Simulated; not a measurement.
**YAl2Ge2: structure and electronic properties**

Aim: for YAl2Ge2, relax cell and atoms, compute bands, density of states and charges and compare with the cell as listed.

Method: DFT PBEsol, scalar-relativistic, plane waves, PAW.

## 1. Starting point

The structure is trigonal, space group P-3m1 (No. 164). Conventional cell: a = 4.205 Å, b = 4.205 Å, c = 6.699 Å, α = 90.00°, β = 90.00°, γ = 120.00°. Y (site symmetry -3m) has 6 Ge at 2.98 Å and 6 Al at 3.41 Å as nearest neighbours. Al (site symmetry 3m) has 4 Ge at 2.52 to 2.58 Å as nearest neighbours. Ge (site symmetry 3m) has 4 Al at 2.52 to 2.58 Å as nearest neighbours.

As a file:

```cif
data_structure
_symmetry_space_group_name_H-M 'P-3m1'
_symmetry_Int_Tables_number 164
_cell_length_a 4.2050
_cell_length_b 4.2050
_cell_length_c 6.6990
_cell_angle_alpha 90.000
_cell_angle_beta 90.000
_cell_angle_gamma 120.000
_cell_volume 102.58
loop_
_atom_site_label
_atom_site_type_symbol
_atom_site_symmetry_multiplicity
_atom_site_Wyckoff_symbol
_atom_site_fract_x
_atom_site_fract_y
_atom_site_fract_z
_atom_site_occupancy
Y1 Y 1 a 0.00000 0.00000 0.00000 1
Al1 Al 2 d 0.33333 0.66667 0.64200 1
Ge1 Ge 2 d 0.33333 0.66667 0.25730 1
```

The structure comes from the Crystallography Open Database.

## 2. Probe: one point at the start

The input, input.yaml:

```yaml
crystal:
  lattice:
    - [4.2050013757, 0.0, 0.0]
    - [-2.1025006879, 3.6416380143, 0.0]
    - [0.0, 0.0, 6.699]
  atoms:
    - { symbol: "Y", position: [0.0, 0.0, 0.0] }
    - { symbol: Al, position: [0.3333333333, 0.6666666667, 0.642] }
    - { symbol: Al, position: [0.6666666667, 0.3333333333, 0.358] }
    - { symbol: Ge, position: [0.3333333333, 0.6666666667, 0.2573] }
    - { symbol: Ge, position: [0.6666666667, 0.3333333333, 0.7427] }
basis:
  ecutwfc: 420
kpoints:
  mp_grid: { grid: [6, 6, 4] }
hamiltonian:
  xc: pbesol
scf:
  occupations: { method: gaussian, width: 0.1 }
output:
  forces: true
  stress: true
  eigenvalues: true
```

Run with:

```bash
$ dft run input.yaml --threads 1 --pin off --max-ram 2560MiB --backend cpu --events-out ev --progress --plain --runs-dir out
```

Standard output (excerpt; [...] marks lines left out):

```text
[...]
SCF converged after 7 iterations
Free energy (F): -13353.441612 eV
[...]
E sigma→0 (E₀):  -13353.438312 eV
Entropy (-TS):   -0.006599 eV (-1.320 meV/atom)
Fermi energy:    9.811621 eV
[...]
--- Forces (eV/Å), atoms counted from 1 ---
  atom   1  Y      0.00000000     0.00000000    -0.00000000
  atom   2  Al    -0.00000000     0.00000000     0.01353283
  atom   3  Al     0.00000000    -0.00000000    -0.01353283
  atom   4  Ge    -0.00000000     0.00000000    -0.07698911
  atom   5  Ge     0.00000000    -0.00000000     0.07698911
[...]
--- Stress (GPa, compression-positive) ---
        0.163395       0.000000      -0.000000
        0.000000       0.163395       0.000000
       -0.000000       0.000000      -1.820227
  P = ⅓ Tr σ = -0.4978 GPa (-4.978 kbar)
--- Band table (eV; the first three rows and the last of 24) ---
[...]
```

It took 4.6 s on 1 thread of AMD EPYC 7R43 (Zen 3), shared host; peak memory 0.43 GiB.

Read-out: pressure -0.5 GPa, largest force 0.08 eV/Å, gap on this mesh none (metal). The gap decides the next run's mesh: 12×12×6 points.

## 3. Full relaxation

input.yaml: that of step 2 with these lines changed.

```diff
@@ -14,3 +14,3 @@
 kpoints:
-  mp_grid: { grid: [6, 6, 4] }
+  mp_grid: { grid: [12, 12, 6] }
 hamiltonian:
@@ -23 +23,6 @@
   eigenvalues: true
+relax:
+  adjacent_minimum: "off"
+  f_tol: 0.005
+  max_steps: 80
+  cell: { stress_tol: 0.05 }
```

Run with:

```bash
$ dft run input.yaml --threads 1 --pin off --max-ram 2560MiB --backend cpu --events-out ev --progress --plain --runs-dir out
```

Standard output:

```text
Warning: RAYON_NUM_THREADS=1 ignored (pool sized by the plan → 1); use --threads N
Engine: dft, x86_64-unknown-linux-gnu
Pseudopotentials: kind: paw
Pseudopotential: Y, paw, valence charge 11, recommended cutoff 420 eV (normal), Y.paw
Pseudopotential: Al, paw, valence charge 3, recommended cutoff 420 eV (normal), Al.paw
Pseudopotential: Ge, paw, valence charge 14, recommended cutoff 420 eV (normal), Ge.paw
Functional definition: PBEsol
  exchange = pbesol_x
  correlation = pbesol_c
Crystal: 5 atoms, lattice volume = 102.582 Å³
Basis set: ecut = 420 eV, 1997 PW (Γ), exchange–correlation on 60×60×90 points (8 copies of the dense FFT grid, shifted against one another)
Bands: 28, of which v1, the nominal top of the filled ones, is band 23 counted from 1 (22 counted from 0)
Symmetry: 12 space group operations
Space group: P-3m1 (ITA 164), of the structure as read, at distance tolerance 4.7e-5 Å
k-points: 100 of 864
Non-local potential: Y, projectors of the file, l = 0: 3, l = 1: 2, l = 2: 2, l = 3: 1
Non-local potential: Al, projectors of the file, l = 0: 2, l = 1: 2, l = 2: 1
Non-local potential: Ge, projectors of the file, l = 0: 2, l = 1: 2, l = 2: 3, l = 3: 1
PAW form: soft (Blöchl's): semilocal exchange-correlation on the pseudo side does not see the compensation charge
PAW frozen core: Y, regenerated for the run's functional, and the local potential with it (the file was generated under x = pbe(κ = 0.804, μ = 0.2195149727645171), c = pbe(β = 0.06672455060314922))
PAW frozen core: Al, regenerated for the run's functional, and the local potential with it (the file was generated under x = pbe(κ = 0.804, μ = 0.2195149727645171), c = pbe(β = 0.06672455060314922))
PAW frozen core: Ge, regenerated for the run's functional, and the local potential with it (the file was generated under x = pbe(κ = 0.804, μ = 0.2195149727645171), c = pbe(β = 0.06672455060314922))
PAW one-centre angular grid: Y, 590 points (default); XC on 64 Gauss nodes
PAW one-centre angular grid: Al, 110 points (default); XC on 64 Gauss nodes
PAW one-centre angular grid: Ge, 590 points (default); XC on 64 Gauss nodes
Initial density: superposition of atomic densities (neutral atoms: chi_scale 0, normalization atom), corrected by the library's trained network
Initial wavefunctions: pseudopotential atomic-orbital guess
Functional: x = pbesol(κ = 0.804, μ = 0.12345679012345678), c = pbesol(β = 0.046)
SCF iter   1: F=—  HF=-13353.433588 eV  |F-HF|=—  |Δ(HF+E_count)|=         —  Δρ=2.66e-3  dr2=2.83e-2  ethr=1.77e-3  ⟨swp⟩=5.8  Hψ=11830  notcnv=0
preconditioner: auto → Kerker (q_TF=auto, 2.378 Å⁻¹)  [metal: Δε(μ)=0.042 eV  Ē_g=6.776 eV  σ=0.100 eV  W_gap=0.23  n_scr=22 (ndim 8)  ℏωp=15.1 eV  f_vac=0.000  D(μ)=1.35/eV (n_scr^D=2)]
SCF iter   2: F=—  HF=-13353.429649 eV  |F-HF|=—  |Δ(HF+E_count)|=   3.94e-3  Δρ=1.57e-3  dr2=1.02e-2  ethr=6.29e-5  ⟨swp⟩=1.1  Hψ=3606  notcnv=0
SCF iter   3: F=—  HF=-13353.428080 eV  |F-HF|=—  |Δ(HF+E_count)|=   1.57e-3  Δρ=5.04e-4  dr2=6.92e-4  ethr=2.28e-5  ⟨swp⟩=2.0  Hψ=3182  notcnv=0
SCF iter   4: F=—  HF=-13353.427823 eV  |F-HF|=—  |Δ(HF+E_count)|=   2.57e-4  Δρ=1.74e-4  dr2=5.26e-5  ethr=1.54e-6  ⟨swp⟩=2.0  Hψ=4860  notcnv=0
SCF iter   5: F=—  HF=-13353.427724 eV  |F-HF|=—  |Δ(HF+E_count)|=   9.91e-5  Δρ=5.33e-5  dr2=2.66e-6  ethr=1.17e-7  ⟨swp⟩=2.0  Hψ=4885  notcnv=0
SCF iter   6: F=—  HF=-13353.427723 eV  |F-HF|=—  |Δ(HF+E_count)|=   9.33e-7  Δρ=1.21e-5  dr2=2.28e-7  ethr=5.90e-9  ⟨swp⟩=2.0  Hψ=4792  notcnv=0
SCF iter   7: F=-13353.427723 eV  HF=-13353.427723 eV  |F-HF|=2.85e-9  |Δ(HF+E_count)|=   4.10e-8  Δρ=2.61e-6  dr2=1.15e-8  ethr=2.22e-10  ⟨swp⟩=7.8  Hψ=11012  notcnv=0
SCF 1 converged in 7 iterations: F = -13353.427723 eV  dr2 = 1.15e-8
relax step   1: F+E_penalty+E_count = -13353.42772285 eV  Δ(F+E_penalty+E_count) = +0.000e0 eV  max|allowed force component| = 3.013e-2 eV/Å  Δτ_max = 0.0000 Å  P = -0.711 GPa  Ω = 102.582 Å³  (7 SCF iters, dr2 threshold 1.00e-7 eV, accepted)
Crystal: 5 atoms, lattice volume = 100.460 Å³
Basis set: ecut = 420 eV, 1935 PW (Γ), exchange–correlation on 60×60×90 points (8 copies of the dense FFT grid, shifted against one another)
Initial density: handed on by an earlier stage of this run
Initial wavefunctions: those handed on with the density
iter 1 solved again at ethr=4.36e-5 eV; its pass at ethr=3.10e-3 eV (dr2=1.96e-2 eV) is discarded
SCF iter   1: F=—  HF=-13353.439847 eV  |F-HF|=—  |Δ(HF+E_count)|=         —  Δρ=2.75e-3  dr2=1.97e-2  ethr=4.36e-5  ⟨swp⟩=1.0  Hψ=15414  notcnv=0
preconditioner: auto → Kerker (q_TF=auto, 2.386 Å⁻¹)  [metal: Δε(μ)=0.017 eV  Ē_g=6.840 eV  σ=0.100 eV  W_gap=0.09  n_scr=22 (ndim 8)  ℏωp=15.3 eV  f_vac=0.000  D(μ)=1.54/eV (n_scr^D=2)]
SCF iter   2: F=—  HF=-13353.437306 eV  |F-HF|=—  |Δ(HF+E_count)|=   2.54e-3  Δρ=1.58e-3  dr2=6.92e-3  ethr=4.36e-5  ⟨swp⟩=1.3  Hψ=2827  notcnv=0
SCF iter   3: F=—  HF=-13353.435986 eV  |F-HF|=—  |Δ(HF+E_count)|=   1.32e-3  Δρ=2.71e-4  dr2=1.56e-4  ethr=1.54e-5  ⟨swp⟩=2.0  Hψ=3264  notcnv=0
SCF iter   4: F=—  HF=-13353.435863 eV  |F-HF|=—  |Δ(HF+E_count)|=   1.23e-4  Δρ=1.25e-4  dr2=3.97e-5  ethr=3.46e-7  ⟨swp⟩=2.0  Hψ=4891  notcnv=0
SCF iter   5: F=—  HF=-13353.435851 eV  |F-HF|=—  |Δ(HF+E_count)|=   1.16e-5  Δρ=4.46e-5  dr2=5.64e-6  ethr=8.82e-8  ⟨swp⟩=2.0  Hψ=4912  notcnv=0
SCF iter   6: F=-13353.435851 eV  HF=-13353.435851 eV  |F-HF|=4.75e-8  |Δ(HF+E_count)|=   8.42e-7  Δρ=1.31e-5  dr2=3.73e-7  ethr=1.11e-9  ⟨swp⟩=4.2  Hψ=11875  notcnv=0
SCF 2 converged in 6 iterations: F = -13353.435851 eV  dr2 = 3.73e-7
relax step   2: F+E_penalty+E_count = -13353.43585055 eV  Δ(F+E_penalty+E_count) = -8.128e-3 eV  max|allowed force component| = 1.820e-1 eV/Å  Δτ_max = 0.0310 Å  P = +0.851 GPa  Ω = 100.460 Å³  energy of the carried Pulay correction = +3.440e-4 eV  (6 SCF iters, dr2 threshold 5.00e-7 eV, accepted)
Crystal: 5 atoms, lattice volume = 101.468 Å³
Basis set: ecut = 420 eV, 1971 PW (Γ), exchange–correlation on 60×60×90 points (8 copies of the dense FFT grid, shifted against one another)
iter 1 solved again at ethr=1.83e-5 eV; its pass at ethr=3.10e-3 eV (dr2=8.25e-3 eV) is discarded
SCF iter   1: F=—  HF=-13353.444288 eV  |F-HF|=—  |Δ(HF+E_count)|=         —  Δρ=1.49e-3  dr2=8.51e-3  ethr=1.83e-5  ⟨swp⟩=1.6  Hψ=11918  notcnv=0
preconditioner: auto → Kerker (q_TF=auto, 2.383 Å⁻¹)  [metal: Δε(μ)=0.012 eV  Ē_g=6.852 eV  σ=0.100 eV  W_gap=0.07  n_scr=22 (ndim 8)  ℏωp=15.2 eV  f_vac=0.000  D(μ)=1.53/eV (n_scr^D=2)]
SCF iter   2: F=—  HF=-13353.443328 eV  |F-HF|=—  |Δ(HF+E_count)|=   9.60e-4  Δρ=8.45e-4  dr2=3.10e-3  ethr=1.83e-5  ⟨swp⟩=1.1  Hψ=2816  notcnv=0
SCF iter   3: F=—  HF=-13353.442781 eV  |F-HF|=—  |Δ(HF+E_count)|=   5.47e-4  Δρ=1.39e-4  dr2=5.39e-5  ethr=6.89e-6  ⟨swp⟩=2.0  Hψ=3286  notcnv=0
SCF iter   4: F=—  HF=-13353.442679 eV  |F-HF|=—  |Δ(HF+E_count)|=   1.02e-4  Δρ=7.49e-5  dr2=1.16e-5  ethr=1.20e-7  ⟨swp⟩=2.0  Hψ=4950  notcnv=0
SCF iter   5: F=—  HF=-13353.442675 eV  |F-HF|=—  |Δ(HF+E_count)|=   4.24e-6  Δρ=2.75e-5  dr2=1.93e-6  ethr=2.59e-8  ⟨swp⟩=2.0  Hψ=4958  notcnv=0
SCF iter   6: F=-13353.442675 eV  HF=-13353.442675 eV  |F-HF|=2.67e-8  |Δ(HF+E_count)|=   2.60e-7  Δρ=8.57e-6  dr2=1.55e-7  ethr=1.11e-9  ⟨swp⟩=5.3  Hψ=10931  notcnv=0
SCF 3 converged in 6 iterations: F = -13353.442675 eV  dr2 = 1.55e-7
relax step   3: F+E_penalty+E_count = -13353.44267455 eV  Δ(F+E_penalty+E_count) = -6.824e-3 eV  max|allowed force component| = 3.279e-2 eV/Å  Δτ_max = 0.0206 Å  P = +0.179 GPa  Ω = 101.468 Å³  energy of the carried Pulay correction = +1.797e-4 eV  (6 SCF iters, dr2 threshold 5.00e-7 eV, accepted)
Crystal: 5 atoms, lattice volume = 101.721 Å³
iter 1 solved again at ethr=9.31e-8 eV; its pass at ethr=3.10e-3 eV (dr2=4.19e-5 eV) is discarded
SCF iter   1: F=—  HF=-13353.443182 eV  |F-HF|=—  |Δ(HF+E_count)|=         —  Δρ=2.19e-4  dr2=4.30e-5  ethr=9.31e-8  ⟨swp⟩=3.0  Hψ=14609  notcnv=0
preconditioner: auto → Kerker (q_TF=auto, 2.382 Å⁻¹)  [metal: Δε(μ)=0.011 eV  Ē_g=6.824 eV  σ=0.100 eV  W_gap=0.06  n_scr=22 (ndim 8)  ℏωp=15.2 eV  f_vac=0.000  D(μ)=1.54/eV (n_scr^D=2)]
SCF iter   2: F=—  HF=-13353.443089 eV  |F-HF|=—  |Δ(HF+E_count)|=   9.28e-5  Δρ=1.39e-4  dr2=1.85e-5  ethr=9.31e-8  ⟨swp⟩=1.0  Hψ=2800  notcnv=0
SCF iter   3: F=—  HF=-13353.443086 eV  |F-HF|=—  |Δ(HF+E_count)|=   3.23e-6  Δρ=1.50e-5  dr2=3.95e-7  ethr=4.12e-8  ⟨swp⟩=2.5  Hψ=3505  notcnv=0
SCF iter   4: F=—  HF=-13353.443086 eV  |F-HF|=—  |Δ(HF+E_count)|=   2.64e-9  Δρ=1.02e-5  dr2=1.57e-7  ethr=2.27e-10  ⟨swp⟩=4.5  Hψ=10667  notcnv=0
SCF iter   5: F=-13353.443086 eV  HF=-13353.443086 eV  |F-HF|=3.63e-9  |Δ(HF+E_count)|=   3.66e-8  Δρ=3.88e-6  dr2=3.64e-8  ethr=2.27e-10  ⟨swp⟩=4.0  Hψ=8492  notcnv=0
SCF 4 converged in 5 iterations: F = -13353.443086 eV  dr2 = 3.64e-8
relax step   4: F+E_penalty+E_count = -13353.44308599 eV  Δ(F+E_penalty+E_count) = -4.114e-4 eV  max|allowed force component| = 6.447e-3 eV/Å  Δτ_max = 0.0070 Å  P = -0.009 GPa  Ω = 101.721 Å³  energy of the carried Pulay correction = +1.387e-4 eV  (5 SCF iters, dr2 threshold 1.02e-7 eV, accepted)
Crystal: 5 atoms, lattice volume = 101.723 Å³
iter 1 solved again at ethr=9.36e-9 eV; its pass at ethr=3.10e-3 eV (dr2=4.21e-6 eV) is discarded
SCF iter   1: F=—  HF=-13353.443199 eV  |F-HF|=—  |Δ(HF+E_count)|=         —  Δρ=7.70e-5  dr2=4.69e-6  ethr=9.36e-9  ⟨swp⟩=3.0  Hψ=14516  notcnv=0
preconditioner: auto → Kerker (q_TF=auto, 2.382 Å⁻¹)  [metal: Δε(μ)=0.016 eV  Ē_g=6.823 eV  σ=0.100 eV  W_gap=0.09  n_scr=22 (ndim 8)  ℏωp=15.2 eV  f_vac=0.000  D(μ)=1.54/eV (n_scr^D=2)]
SCF iter   2: F=—  HF=-13353.443110 eV  |F-HF|=—  |Δ(HF+E_count)|=   8.82e-5  Δρ=4.72e-5  dr2=1.87e-6  ethr=9.36e-9  ⟨swp⟩=1.0  Hψ=2804  notcnv=0
SCF iter   3: F=—  HF=-13353.443110 eV  |F-HF|=—  |Δ(HF+E_count)|=   4.06e-7  Δρ=4.66e-6  dr2=1.62e-8  ethr=4.17e-9  ⟨swp⟩=2.1  Hψ=3588  notcnv=0
SCF iter   4: F=—  HF=-13353.443110 eV  |F-HF|=—  |Δ(HF+E_count)|=   5.63e-9  Δρ=2.15e-6  dr2=3.50e-9  ethr=5.77e-12  ⟨swp⟩=4.4  Hψ=10024  notcnv=0
SCF iter   5: F=-13353.443110 eV  HF=-13353.443110 eV  |F-HF|=3.62e-10  |Δ(HF+E_count)|=   1.13e-9  Δρ=8.53e-7  dr2=6.54e-10  ethr=5.77e-12  ⟨swp⟩=4.0  Hψ=8471  notcnv=0
SCF 5 converged in 5 iterations: F = -13353.443110 eV  dr2 = 6.54e-10
relax step   5: F+E_penalty+E_count = -13353.44310992 eV  Δ(F+E_penalty+E_count) = -2.393e-5 eV  max|allowed force component| = 2.750e-4 eV/Å  Δτ_max = 0.0018 Å  P = -0.001 GPa  Ω = 101.723 Å³  energy of the carried Pulay correction = +1.384e-4 eV  (5 SCF iters, dr2 threshold 2.60e-9 eV, accepted)
Initial wavefunctions: pseudopotential atomic-orbital guess (no wavefunctions were taken with the density)
iter 1 solved again at ethr=7.42e-8 eV; its pass at ethr=3.10e-3 eV (dr2=3.34e-5 eV) is discarded
SCF iter   1: F=—  HF=-13353.443010 eV  |F-HF|=—  |Δ(HF+E_count)|=         —  Δρ=4.11e-4  dr2=3.59e-6  ethr=7.42e-8  ⟨swp⟩=3.2  Hψ=19351  notcnv=0
preconditioner: auto → Kerker (q_TF=auto, 2.382 Å⁻¹)  [metal: Δε(μ)=0.016 eV  Ē_g=6.824 eV  σ=0.100 eV  W_gap=0.09  n_scr=22 (ndim 8)  ℏωp=15.2 eV  f_vac=0.000  D(μ)=1.54/eV (n_scr^D=2)]
SCF iter   2: F=—  HF=-13353.442999 eV  |F-HF|=—  |Δ(HF+E_count)|=   1.04e-5  Δρ=2.08e-4  dr2=9.23e-7  ethr=7.99e-9  ⟨swp⟩=1.9  Hψ=3004  notcnv=0
SCF iter   3: F=—  HF=-13353.443025 eV  |F-HF|=—  |Δ(HF+E_count)|=   2.56e-5  Δρ=4.28e-6  dr2=5.53e-9  ethr=2.05e-9  ⟨swp⟩=1.1  Hψ=2809  notcnv=0
SCF iter   4: F=—  HF=-13353.443025 eV  |F-HF|=—  |Δ(HF+E_count)|=   5.09e-9  Δρ=6.25e-7  dr2=7.95e-10  ethr=1.23e-11  ⟨swp⟩=2.0  Hψ=4962  notcnv=0
SCF iter   5: F=—  HF=-13353.443025 eV  |F-HF|=—  |Δ(HF+E_count)|=  7.64e-11  Δρ=2.54e-7  dr2=2.23e-10  ethr=1.77e-12  ⟨swp⟩=2.3  Hψ=4915  notcnv=0
SCF iter   6: F=-13353.443025 eV  HF=-13353.443025 eV  |F-HF|=1.09e-11  |Δ(HF+E_count)|=  1.46e-11  Δρ=1.15e-7  dr2=3.60e-11  ethr=1.00e-12  ⟨swp⟩=3.0  Hψ=9138  notcnv=0
SCF 6 converged in 6 iterations: F = -13353.443025 eV  dr2 = 3.60e-11
relax step   6: F+E_penalty+E_count = -13353.44302479 eV  Δ(F+E_penalty+E_count) = +8.513e-5 eV  max|allowed force component| = 2.713e-4 eV/Å  Δτ_max = 0.0000 Å  P = -0.002 GPa  Ω = 101.723 Å³  stress off target by 6.31e-3 GPa  SCF on the basis re-selected at this cell (its energy is not comparable with the rows above)  (6 SCF iters)
basis re-selected at this cell: Δ(F+E_penalty+E_count) = +8.513e-5 eV, ΔP = -0.000 GPa vs the last step (what re-selecting the basis moved, of the pressure what is left beyond the Pulay correction that the steps carried, after the strain that the cell walked since its last selection, with what the two solves' SCF thresholds leave and, on support functions, any second-order correction that the steps lacked; it is no measure of the basis error at this ecutwfc). This SCF's stress stands 6.31e-3 GPa from its target on what of the cell is left free (relax.cell.stress_tol is 5.00e-2 GPa) and its largest allowed force component is 2.71e-4 eV/Å (relax.f_tol is 5.00e-3 eV/Å): within both
SCF converged after 6 iterations
Free energy (F): -13353.443025 eV
Harris-Foulkes:  -13353.443025 eV  (|F-HF|=1.09e-11)
Internal energy: -13353.435320 eV  (E = F + TS)
E sigma→0 (E₀):  -13353.439173 eV
Entropy (-TS):   -0.007704 eV (-1.541 meV/atom)
Fermi energy:    9.835266 eV
--- Per-component energies (eV) ---
  E_band       = -354.842145
  E_kinetic    = 577.388112
  E_local      = -5776.398850  (includes V_loc(G=0)·N_el)
  E_nonlocal   = 912.687345
  E_hartree    = 2505.060960
  E_xc         = -402.927237
  E_vxc        = -389.299203  (∫ρ·V_xc dr)
  E_paw        = -7641.392689  (= ΣΔE_a)
  E_vpaw       = -689.342139  (= ΣTr[D̂ρ^β])
  E_aug_tail   = 0.000599  (compensation charges beyond the density's cutoff)
  E_ewald      = -3529.876484
  E_core_change = 2.022923  (= ΣΔE_core)
  E_smearing   = -0.007704  (= −TS)
  E_closure    = -0.000000  (closes the sum)
  Σ components = -13353.443025   (vs F -13353.443025, Δ=0.00e0)
--- Forces (eV/Å), atoms counted from 1 ---
  atom   1  Y      0.00000000     0.00000000     0.00000000
  atom   2  Al    -0.00000000     0.00000000     0.00027133
  atom   3  Al     0.00000000    -0.00000000    -0.00027133
  atom   4  Ge    -0.00000000     0.00000000    -0.00002033
  atom   5  Ge     0.00000000    -0.00000000     0.00002033
  max |Σ_I F_I| component: 6.94e-18 eV/Å
--- Stress (GPa, compression-positive) ---
        0.000800      -0.000000      -0.000000
       -0.000000       0.000800      -0.000000
       -0.000000      -0.000000      -0.006313
  P = ⅓ Tr σ = -0.0016 GPa (-0.016 kbar)
--- Band table (eV; the first three rows and the last of 100) ---
  k-point 0: bands = ["-33.1567", "-14.6629", "-14.6629", "-14.6494", "-14.6494", "-14.6298", "-14.6264", "-14.6164", "-14.6164", "-14.6144", "-14.6144", "-13.2423", "-13.1630", "-13.1630", "-1.8723", "0.4489", "3.8902", "7.2125", "7.2125", "8.9306", "9.4139", "9.4139", "10.4073", "10.4493", "10.4493", "10.5456", "11.4231", "11.4231"]
  k-point 1: bands = ["-33.1567", "-14.6637", "-14.6637", "-14.6487", "-14.6487", "-14.6297", "-14.6265", "-14.6162", "-14.6162", "-14.6145", "-14.6145", "-13.2426", "-13.1630", "-13.1630", "-1.7920", "0.2100", "4.2776", "7.2944", "7.2944", "8.8745", "9.0713", "9.0713", "9.4076", "10.3947", "10.3947", "10.7414", "11.6908", "11.6908"]
  k-point 2: bands = ["-33.1567", "-14.6650", "-14.6650", "-14.6475", "-14.6475", "-14.6294", "-14.6267", "-14.6159", "-14.6159", "-14.6146", "-14.6146", "-13.2432", "-13.1630", "-13.1630", "-1.5799", "-0.2595", "5.2047", "7.5345", "7.5345", "7.8231", "8.4928", "8.4928", "9.2237", "10.2116", "10.2116", "10.6203", "12.4588", "12.4588"]
  k-point 99: bands = ["-33.1505", "-14.6621", "-14.6529", "-14.6529", "-14.6439", "-14.6246", "-14.6246", "-14.6181", "-14.6181", "-14.6159", "-14.6140", "-13.2516", "-13.2516", "-13.1975", "0.4328", "0.4328", "3.6483", "3.6483", "5.2089", "5.9077", "7.6369", "7.6369", "10.4632", "10.4632", "11.7273", "13.2516", "13.3925", "13.3925"]
--- Relaxed structure (5 steps of the walk, 5 accepted, 1 SCFs on fresh bases) ---
  F+E_penalty+E_count = -13353.44302479 eV   max|allowed force component| = 2.713e-4 eV/Å   (the final SCF, on the basis selected at the relaxed cell)
  cell:  # Å, volume = 101.7230 Å³
    - [4.236073178086978, 2.9080996117959763e-11, -2.865198955528835e-29]
    - [-2.1180365890686734, 3.668546984498665, 1.666215678544547e-32]
    - [-4.5636013994080543e-29, -2.6322095278748945e-29, 6.545783897948863]
  atoms:
    - { symbol: Y, position: [3.1656128366884516e-34, 7.271875079911796e-36, -2.621895087963156e-19] }
    - { symbol: Al, position: [0.33333333333333326, 0.6666666666666666, 0.646112165344095] }
    - { symbol: Al, position: [0.6666666666666667, 0.3333333333333333, 0.35388783465590495] }
    - { symbol: Ge, position: [0.33333333333333326, 0.6666666666666666, 0.2561357453911481] }
    - { symbol: Ge, position: [0.6666666666666667, 0.3333333333333333, 0.7438642546088519] }
```

Run time: 95 s. Hardware: 1 thread of AMD EPYC 7R43 (Zen 3), shared host; peak memory 0.59 GiB.

Relaxation path:

| step | E - E(step 1) (eV/cell) | largest force component (eV/Å) | pressure (GPa) | volume (Å³) |
| --- | --- | --- | --- | --- |
| 1 | 0.0000 | 0.0301 | -0.71 | 102.58 |
| 2 | -0.0081 | 0.1820 | 0.85 | 100.46 |
| 3 | -0.0150 | 0.0328 | 0.18 | 101.47 |
| 4 | -0.0154 | 0.0064 | -0.01 | 101.72 |
| 5 | -0.0154 | 0.0003 | 0.00 | 101.72 |
| 6 | -0.0153 | 0.0003 | 0.00 | 101.72 |

Step 1 is the start. Step 6 repeats the geometry before it on a plane-wave basis chosen anew for that cell, so its energy need not be comparable with the rows above.

|  | before | after | change |
| --- | --- | --- | --- |
| a (Å) | 4.205 | 4.236 | +0.7 % |
| b (Å) | 4.205 | 4.236 | +0.7 % |
| c (Å) | 6.699 | 6.546 | -2.3 % |
| volume (Å³/atom) | 20.52 | 20.34 | -0.8 % |
| shortest distance (Å) | 2.520 | 2.528 | +0.3 % |
| space group (0.01 Å) | P-3m1 | P-3m1 | same |

The run keeps the 12 symmetry operations of the start, so it could not have lowered the symmetry.

(Continued in part 2 of 2.)
